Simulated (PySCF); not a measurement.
# GeCl₄: a look at the electrons, part 3 of 4

Aim: take GeCl₄ and localise its valence orbitals, measure its response to a uniform field, compute its lowest excited states, analyse its density (charges, bond critical points, surface potential) and pull one bond apart with RHF, UHF and CASSCF.

PySCF 2.14.0; Gaussian basis, gas phase. The steps go on from the part before.

### Step 8. Density, bond paths and surface potential (M06-2X/def2-tzvp)

Input file input.py:

```python
import numpy as np
from pyscf import gto, scf, dft
from pyscf.scf import atom_ks, atom_hf
from scipy.linalg import block_diag

def solve(mol, dm0=None, hcore=None):
    mf = (dft.UKS if mol.spin else dft.RKS)(mol, xc='m062x')
    mf.grids.level = 3
    mf = mf.density_fit(auxbasis='def2-universal-jkfit')
    mf.conv_tol, mf.max_cycle = 1e-8, 80
    if hcore is not None:
        mf.get_hcore = lambda *args: hcore
    mf.kernel(dm0)
    if not mf.converged:
        mf = mf.newton().run(mf.mo_coeff, mf.mo_occ, max_cycle=30)
    assert mf.converged, 'SCF not converged'
    return mf

mol = gto.M(atom='''
Cl     1.22826     0.67457     1.60045
Ge    -0.00022     0.00027     0.00032
Cl     1.22873    -0.67433    -1.60059
Cl    -1.22801    -1.60119     0.67410
Cl    -1.22857     1.60045    -0.67456
''', basis='def2-tzvp', charge=0, spin=0, verbose=4)
mf = solve(mol)
mf.analyze()
# spherically averaged free atoms, for the promolecule
atm = atom_ks.get_atm_nrks(mol, xc='m062x')
pro = block_diag(*[(atm[a[0]][2] * atm[a[0]][3]) @ atm[a[0]][2].T for a in mol._atom])
np.savez('result.npz', e=mf.e_tot, c=mf.mo_coeff, occ=mf.mo_occ, eps=mf.mo_energy, pro=pro, dip=mf.dip_moment(verbose=0), s2=mf.spin_square()[0])
```

Launch:

```sh
OMP_NUM_THREADS=1 python input.py
```

Output:

```text
[ENV] PYSCF_TMPDIR <dir>
[ENV] PYSCF_MAX_MEMORY 1650
[INPUT] verbose = 4
[INPUT] num. atoms = 5
[INPUT] num. electrons = 100
[INPUT] charge = 0
[INPUT] spin (= nelec alpha-beta = 2S) = 0
[INPUT] symmetry False subgroup None
[INPUT] Mole.unit = angstrom
[INPUT] Symbol           X                Y                Z      unit          X                Y                Z       unit  Magmom
[INPUT]  1 Cl     1.228260000000   0.674570000000   1.600450000000 AA    2.321075009758   1.274752551848   3.024412176060 Bohr   0.0
[INPUT]  2 Ge    -0.000220000000   0.000270000000   0.000320000000 AA   -0.000415739747   0.000510226054   0.000604712360 Bohr   0.0
[INPUT]  3 Cl     1.228730000000  -0.674330000000  -1.600590000000 AA    2.321963181037  -1.274299017578  -3.024676737718 Bohr   0.0
[INPUT]  4 Cl    -1.228010000000  -1.601190000000   0.674100000000 AA   -2.320602578227  -3.025810573392   1.273864380569 Bohr   0.0
[INPUT]  5 Cl    -1.228570000000   1.600450000000  -0.674560000000 AA   -2.321660824857   3.024412176060  -1.274733654587 Bohr   0.0

nuclear repulsion = 805.389842354805
number of shells = 68
number of NR pGTOs = 352
number of NR cGTOs = 196
basis = def2-tzvp
ecp = {}

******** <class 'pyscf.df.df_jk.DFRKS'> ********
method = DFRKS
initial guess = minao
damping factor = 0
level_shift factor = 0
DIIS = <class 'pyscf.scf.diis.CDIIS'>
diis_start_cycle = 1
diis_space = 8
diis_damp = 0
SCF conv_tol = 1e-08
SCF conv_tol_grad = None
SCF max_cycles = 80
direct_scf = False
XC library pyscf.dft.libxc version 7.0.0
    S. Lehtola, C. Steigemann, M. J.T. Oliveira, and M. A.L. Marques.,  SoftwareX 7, 1–5 (2018)
XC functionals = m062x
    Y. Zhao and D. G. Truhlar.,  Theor. Chem. Acc. 120, 215 (2008)
    Y. Zhao and D. G. Truhlar.,  Theor. Chem. Acc. 120, 215 (2008)
radial grids:
    Treutler-Ahlrichs [JCP 102, 346 (1995); DOI:10.1063/1.469408] (M4) radial grids

becke partition: Becke, JCP 88, 2547 (1988); DOI:10.1063/1.454033
pruning grids: <function nwchem_prune at 0x793516d9f600>
grids dens level: 3
symmetrized grids: False
atomic radii adjust function: <function treutler_atomic_radii_adjust at 0x793516d9fba0>
small_rho_cutoff = 0
Set gradient conv threshold to 0.0001
Initial guess from minao.
tot grids = 96160
******** <class 'pyscf.df.df.DF'> ********
auxbasis = def2-universal-jkfit
init E= -3917.84626436897
  HOMO = -0.399422777759556  LUMO = -0.0847232144461501  gap/eV = 8.56341
cycle= 1 E= -3917.88908960818  delta_E= -0.0428  |g|= 0.724  |ddm|= 2.14
  HOMO = -0.410421227520772  LUMO = -0.10629062393312  gap/eV = 8.27582
cycle= 2 E= -3917.83663874543  delta_E= 0.0525  |g|= 0.94  |ddm|= 1.16
  HOMO = -0.403609048400194  LUMO = -0.0454884070499091  gap/eV = 9.74496
cycle= 3 E= -3917.99437336118  delta_E= -0.158  |g|= 0.0344  |ddm|= 0.623
  HOMO = -0.407436236019688  LUMO = -0.0441024260285765  gap/eV = 9.88682
cycle= 4 E= -3917.99458743512  delta_E= -0.000214  |g|= 0.0156  |ddm|= 0.0319
  HOMO = -0.406029543837646  LUMO = -0.0414546158163489  gap/eV = 9.92059
cycle= 5 E= -3917.99463619723  delta_E= -4.88e-05  |g|= 0.00491  |ddm|= 0.0151
  HOMO = -0.406164018216465  LUMO = -0.041929054577615  gap/eV = 9.91134
cycle= 6 E= -3917.99464296838  delta_E= -6.77e-06  |g|= 0.000872  |ddm|= 0.00485
  HOMO = -0.406248990487836  LUMO = -0.0419776502989571  gap/eV = 9.91233
cycle= 7 E= -3917.99464309349  delta_E= -1.25e-07  |g|= 0.000211  |ddm|= 0.000796
  HOMO = -0.406227688866794  LUMO = -0.0419591145527995  gap/eV = 9.91225
cycle= 8 E= -3917.99464310475  delta_E= -1.13e-08  |g|= 2.2e-05  |ddm|= 0.000241
  HOMO = -0.406229614075424  LUMO = -0.0419568911226555  gap/eV = 9.91237
cycle= 9 E= -3917.99464310493  delta_E= -1.89e-10  |g|= 2.75e-06  |ddm|= 3.17e-05
  HOMO = -0.406229790884718  LUMO = -0.0419571270469881  gap/eV = 9.91236
Extra cycle  E= -3917.99464310493  delta_E= 2.73e-12  |g|= 1.53e-06  |ddm|= 4.97e-06
converged SCF energy = -3917.99464310493
**** SCF Summaries ****
Total Energy =                       -3917.994643104931583
Nuclear Repulsion Energy =             805.389842354804955
One-electron Energy =                -7042.398880335568720
Two-electron Energy =                 2319.014394875832295
Two-electron Coulomb Energy =         2511.310003943675383
DFT Exchange-Correlation Energy =     -192.295609067843088
HOMO-LUMO gap [eV] =                     9.912364072222175
**** MO energy ****
MO #1   energy= -401.151718477423  occ= 2
MO #2   energy= -102.669074465878  occ= 2
MO #3   energy= -102.669069004817  occ= 2
MO #4   energy= -102.6690194586    occ= 2
MO #5   energy= -102.668913895725  occ= 2
MO #6   energy= -50.6559069258067  occ= 2
MO #7   energy= -45.1801420024443  occ= 2
MO #8   energy= -45.1801395362063  occ= 2
MO #9   energy= -45.180138317893   occ= 2
MO #10  energy= -9.83273437625187  occ= 2
MO #11  energy= -9.83272565599504  occ= 2
MO #12  energy= -9.83267271695898  occ= 2
MO #13  energy= -9.83256137660134  occ= 2
MO #14  energy= -7.55360537431856  occ= 2
MO #15  energy= -7.5535972316528   occ= 2
MO #16  energy= -7.55354433039002  occ= 2
MO #17  energy= -7.55343305684289  occ= 2
MO #18  energy= -7.54985994264513  occ= 2
MO #19  energy= -7.54985785157198  occ= 2
MO #20  energy= -7.54985194878363  occ= 2
MO #21  energy= -7.54985010892502  occ= 2
MO #22  energy= -7.54979905061234  occ= 2
MO #23  energy= -7.54979712891758  occ= 2
MO #24  energy= -7.54968816275277  occ= 2
MO #25  energy= -7.54968621070117  occ= 2
MO #26  energy= -6.62427433189518  occ= 2
MO #27  energy= -4.78792621852718  occ= 2
MO #28  energy= -4.78792351988594  occ= 2
MO #29  energy= -4.78792087528968  occ= 2
MO #30  energy= -1.52730471407592  occ= 2
MO #31  energy= -1.52730251317224  occ= 2
MO #32  energy= -1.52730085313231  occ= 2
MO #33  energy= -1.52455331317274  occ= 2
MO #34  energy= -1.52454862238585  occ= 2
MO #35  energy= -0.98317623784968  occ= 2
MO #36  energy= -0.938713834902277 occ= 2
MO #37  energy= -0.938660136902807 occ= 2
MO #38  energy= -0.938526063816747 occ= 2
MO #39  energy= -0.629151045962029 occ= 2
MO #40  energy= -0.503352494300626 occ= 2
MO #41  energy= -0.503325257427512 occ= 2
MO #42  energy= -0.503247434094444 occ= 2
MO #43  energy= -0.436834111520969 occ= 2
MO #44  energy= -0.436826049331769 occ= 2
MO #45  energy= -0.423851316645781 occ= 2
MO #46  energy= -0.423845359885932 occ= 2
MO #47  energy= -0.423825356750181 occ= 2
MO #48  energy= -0.406304978731167 occ= 2
MO #49  energy= -0.406247758540424 occ= 2
MO #50  energy= -0.406229790884718 occ= 2
MO #51  energy= -0.0419571270469881 occ= 0
MO #52  energy= 0.0428795743664824 occ= 0
MO #53  energy= 0.0430216752478698 occ= 0
MO #54  energy= 0.0430724381180254 occ= 0
MO #55  energy= 0.176296046169085  occ= 0
MO #56  energy= 0.205015682055346  occ= 0
MO #57  energy= 0.205042376623313  occ= 0
MO #58  energy= 0.205100925225578  occ= 0
MO #59  energy= 0.205457117930454  occ= 0
MO #60  energy= 0.205490471627312  occ= 0
MO #61  energy= 0.251219336277235  occ= 0
MO #62  energy= 0.25122572720439   occ= 0
MO #63  energy= 0.251232800624828  occ= 0
MO #64  energy= 0.332328263648739  occ= 0
...
pop of  2 Cl 4f+1         0.00044
pop of  2 Cl 4f+2         0.00027
pop of  2 Cl 4f+3         0.00007
pop of  3 Cl 1s           1.99999
pop of  3 Cl 2s           1.99975
pop of  3 Cl 3s           1.87049
pop of  3 Cl 4s           0.00147
pop of  3 Cl 5s           0.00023
pop of  3 Cl 2px          1.99998
pop of  3 Cl 2py          1.99997
pop of  3 Cl 2pz          1.99998
pop of  3 Cl 3px          1.78929
pop of  3 Cl 3py          1.68943
pop of  3 Cl 3pz          1.88871
pop of  3 Cl 4px          0.00163
pop of  3 Cl 4py          0.00181
pop of  3 Cl 4pz          0.00145
pop of  3 Cl 5px          0.00017
pop of  3 Cl 5py          0.00025
pop of  3 Cl 5pz          0.00009
pop of  3 Cl 6px          0.00012
pop of  3 Cl 6py          0.00014
pop of  3 Cl 6pz          0.00011
pop of  3 Cl 3dxy         0.00747
pop of  3 Cl 3dyz         0.00383
pop of  3 Cl 3dz^2        0.00263
pop of  3 Cl 3dxz         0.00239
pop of  3 Cl 3dx2-y2      0.00383
pop of  3 Cl 4dxy         0.00026
pop of  3 Cl 4dyz         0.00024
pop of  3 Cl 4dz^2        0.00016
pop of  3 Cl 4dxz         0.00017
pop of  3 Cl 4dx2-y2      0.00034
pop of  3 Cl 4f-3         0.00030
pop of  3 Cl 4f-2         0.00034
pop of  3 Cl 4f-1         0.00018
pop of  3 Cl 4f+0         0.00017
pop of  3 Cl 4f+1         0.00011
pop of  3 Cl 4f+2         0.00011
pop of  3 Cl 4f+3         0.00040
pop of  4 Cl 1s           1.99999
pop of  4 Cl 2s           1.99975
pop of  4 Cl 3s           1.87042
pop of  4 Cl 4s           0.00147
pop of  4 Cl 5s           0.00023
pop of  4 Cl 2px          1.99998
pop of  4 Cl 2py          1.99997
pop of  4 Cl 2pz          1.99998
pop of  4 Cl 3px          1.78908
pop of  4 Cl 3py          1.68979
pop of  4 Cl 3pz          1.88848
pop of  4 Cl 4px          0.00163
pop of  4 Cl 4py          0.00181
pop of  4 Cl 4pz          0.00145
pop of  4 Cl 5px          0.00017
pop of  4 Cl 5py          0.00025
pop of  4 Cl 5pz          0.00009
pop of  4 Cl 6px          0.00012
pop of  4 Cl 6py          0.00014
pop of  4 Cl 6pz          0.00011
pop of  4 Cl 3dxy         0.00747
pop of  4 Cl 3dyz         0.00383
pop of  4 Cl 3dz^2        0.00263
pop of  4 Cl 3dxz         0.00240
pop of  4 Cl 3dx2-y2      0.00382
pop of  4 Cl 4dxy         0.00026
pop of  4 Cl 4dyz         0.00024
pop of  4 Cl 4dz^2        0.00016
pop of  4 Cl 4dxz         0.00017
pop of  4 Cl 4dx2-y2      0.00034
pop of  4 Cl 4f-3         0.00030
pop of  4 Cl 4f-2         0.00034
pop of  4 Cl 4f-1         0.00018
pop of  4 Cl 4f+0         0.00017
pop of  4 Cl 4f+1         0.00011
pop of  4 Cl 4f+2         0.00011
pop of  4 Cl 4f+3         0.00040
 ** Mulliken atomic charges  **
charge of    0Cl =     -0.26778
charge of    1Ge =      1.07182
charge of    2Cl =     -0.26826
charge of    3Cl =     -0.26797
charge of    4Cl =     -0.26782
Dipole moment(X, Y, Z, Debye): -0.00248,  0.00395,  0.00471
Spherically averaged atomic KS for {'Cl', 'Ge'}

******** <class 'pyscf.scf.atom_ks.AtomSphAverageRKS'> ********
method = AtomSphAverageRKS
initial guess = vsap
damping factor = 0
level_shift factor = 0
diis_start_cycle = 1
diis_space = 12
SCF conv_tol = 1e-09
SCF conv_tol_grad = None
SCF max_cycles = 50
direct_scf = True
direct_scf_tol = 1e-13
XC library pyscf.dft.libxc version 7.0.0
    S. Lehtola, C. Steigemann, M. J.T. Oliveira, and M. A.L. Marques.,  SoftwareX 7, 1–5 (2018)
XC functionals = m062x
    Y. Zhao and D. G. Truhlar.,  Theor. Chem. Acc. 120, 215 (2008)
    Y. Zhao and D. G. Truhlar.,  Theor. Chem. Acc. 120, 215 (2008)
radial grids:
    Treutler-Ahlrichs [JCP 102, 346 (1995); DOI:10.1063/1.469408] (M4) radial grids

becke partition: Becke, JCP 88, 2547 (1988); DOI:10.1063/1.454033
pruning grids: <function nwchem_prune at 0x793516d9f600>
grids dens level: 3
symmetrized grids: False
atomic radii adjust function: <function treutler_atomic_radii_adjust at 0x793516d9fba0>
User specified grid scheme (100, 434)
small_rho_cutoff = 0
Set gradient conv threshold to 3.16228e-05
tot grids = 23744
init E= 345.361317916218
cycle= 1 E= 345.355085990309  delta_E= -0.00623  |g|=    0  |ddm|= 0.087
cycle= 2 E= 345.35495381401  delta_E= -0.000132  |g|=    0  |ddm|= 0.023
cycle= 3 E= 345.354935225515  delta_E= -1.86e-05  |g|=    0  |ddm|= 0.0139
cycle= 4 E= 345.354929957901  delta_E= -5.27e-06  |g|=    0  |ddm|= 0.00806
cycle= 5 E= 345.354928699286  delta_E= -1.26e-06  |g|=    0  |ddm|= 0.00415
cycle= 6 E= 345.354928345023  delta_E= -3.54e-07  |g|=    0  |ddm|= 0.0021
cycle= 7 E= 345.354928275142  delta_E= -6.99e-08  |g|=    0  |ddm|= 0.00105
cycle= 8 E= 345.354928249162  delta_E= -2.6e-08  |g|=    0  |ddm|= 0.000524
cycle= 9 E= 345.354928245691  delta_E= -3.47e-09  |g|=    0  |ddm|= 0.000234
cycle= 10 E= 345.3549282444  delta_E= -1.29e-09  |g|=    0  |ddm|= 0.000117
cycle= 11 E= 345.354928244189  delta_E= -2.12e-10  |g|=    0  |ddm|= 4.66e-05
Extra cycle  E= 345.354928244164  delta_E= -2.53e-11  |g|=    0  |ddm|= 2.03e-05
Atomic HF for atom  Cl  converged. SCF energy = 345.354928244164

******** <class 'pyscf.scf.atom_ks.AtomSphAverageRKS'> ********
method = AtomSphAverageRKS
initial guess = vsap
damping factor = 0
level_shift factor = 0
diis_start_cycle = 1
diis_space = 12
SCF conv_tol = 1e-09
SCF conv_tol_grad = None
SCF max_cycles = 50
direct_scf = True
direct_scf_tol = 1e-13
XC library pyscf.dft.libxc version 7.0.0
    S. Lehtola, C. Steigemann, M. J.T. Oliveira, and M. A.L. Marques.,  SoftwareX 7, 1–5 (2018)
XC functionals = m062x
    Y. Zhao and D. G. Truhlar.,  Theor. Chem. Acc. 120, 215 (2008)
    Y. Zhao and D. G. Truhlar.,  Theor. Chem. Acc. 120, 215 (2008)
radial grids:
    Treutler-Ahlrichs [JCP 102, 346 (1995); DOI:10.1063/1.469408] (M4) radial grids

becke partition: Becke, JCP 88, 2547 (1988); DOI:10.1063/1.454033
pruning grids: <function nwchem_prune at 0x793516d9f600>
grids dens level: 3
symmetrized grids: False
atomic radii adjust function: <function treutler_atomic_radii_adjust at 0x793516d9fba0>
User specified grid scheme (100, 434)
small_rho_cutoff = 0
Set gradient conv threshold to 3.16228e-05
tot grids = 22928
init E= -1271.35884467038
cycle= 1 E= -1271.38261439442  delta_E= -0.0238  |g|=    0  |ddm|= 0.443
cycle= 2 E= -1271.38513866506  delta_E= -0.00252  |g|=    0  |ddm|= 0.486
cycle= 3 E= -1271.41389319669  delta_E= -0.0288  |g|=    0  |ddm|= 0.227
cycle= 4 E= -1271.41390218335  delta_E= -8.99e-06  |g|=    0  |ddm|= 0.0225
cycle= 5 E= -1271.41392691466  delta_E= -2.47e-05  |g|=    0  |ddm|= 0.00752
cycle= 6 E= -1271.41392701328  delta_E= -9.86e-08  |g|=    0  |ddm|= 0.00224
cycle= 7 E= -1271.41392743341  delta_E= -4.2e-07  |g|=    0  |ddm|= 0.000907
cycle= 8 E= -1271.41392743416  delta_E= -7.59e-10  |g|=    0  |ddm|= 0.000219
Extra cycle  E= -1271.41392743446  delta_E= -2.98e-10  |g|=    0  |ddm|= 0.000122
Atomic HF for atom  Ge  converged. SCF energy = -1271.41392743446
```

It took 24 s on 1 thread of Intel Xeon 6975P-C (Granite Rapids), shared host; peak memory 0.83 GiB.

### Step 9. Post-processing

Deformation density: the molecule less spherical free atoms.

Cl1–Ge2, Ge2–Cl5, Ge2–Cl4 and Ge2–Cl3: +0.10 e/Å³ at the bond critical point (bond length 2.13 Å, Mayer order 1.1). In all, 1.1 electrons are displaced relative to the promolecule. A small or negative value marks a very polar bond or one between electron-rich atoms, whose free-atom densities already overlap strongly.

The highest Hirshfeld charge is on Ge2 (+0.45 e), the lowest on Cl1, Cl3, Cl4 and Cl5 (−0.11 e).

Topology of the density (QTAIM).

5 nuclei, 4 bond, 0 ring and 0 cage critical points: 5 − 4 + 0 − 0 = 1, as the Poincaré–Hopf relation requires.

```csv
bond,length (Å),ρ (a.u.),∇²ρ (a.u.),ε,H (a.u.)
Cl1–Ge2 (×4),2.127,0.110,+0.20,0.00,−0.050
```

Polar or intermediate (positive Laplacian, negative energy density H): ρ = 0.110, ∇²ρ = +0.20, H = −0.050 a.u.

On the 0.001 a.u. surface of the density.

The lowest local ionisation energy is 12.5 eV, 2.1 Å from Cl3, and at symmetry-equivalent points. For comparison, the highest occupied orbital lies at −11.1 eV.

[end of part 3 of 4]
